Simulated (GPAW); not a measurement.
# PtRh3 in GPAW: the effect of strain tetragonal

The system is PtRh3.

```
Pt Rh
1.0
     3.68686    0.00000    0.00000
     0.00000    3.68686    0.00000
     0.00000    0.00000    4.16719
Pt Rh
1 3
Cartesian
  1.8434 1.8434 2.0836
  0.0000 0.0000 2.0836
  0.0000 1.8434 0.0000
  1.8434 0.0000 0.0000
```

The cell comes from a database or a generator and needn't be the stable form of this composition.

Alike in all runs:

* Program: GPAW 26.7.0
* Task: single point
* Functional: PBEsol
* Potentials or basis: PAW data sets generated in the run's folder for this functional
* Cutoff: 600 eV
* Basis: pw
* k mesh: 7 × 7 × 7
* Occupations: fermi-dirac, width 0.05 eV
* Spin: no spin polarisation
* Maxiter: 150

```tsv
strain tetragonal	pressure (GPa)
-0.04	?
-0.02	-3.4
-0.01	-4.0
0	-4.2
0.01	-4.0
0.02	-3.6
0.04	-2.2
```

Task: What does the run with strain tetragonal -0.04 give?

Result: Pressure -1.2 GPa.

Worked out: A parabola through the other rows of the pressure, of slope -114 GPa per unit of strain tetragonal there, extrapolates to -1.7 GPa, against the run's -1.2.

Cost: 7 timed runs behind this (PBEsol single point; inputs of 4 atoms) needed 71 s to 2.3 min of wall time each (median 2.3 min), on one thread of Arm Neoverse V1. The hosts were shared with other jobs, which can slow a run.
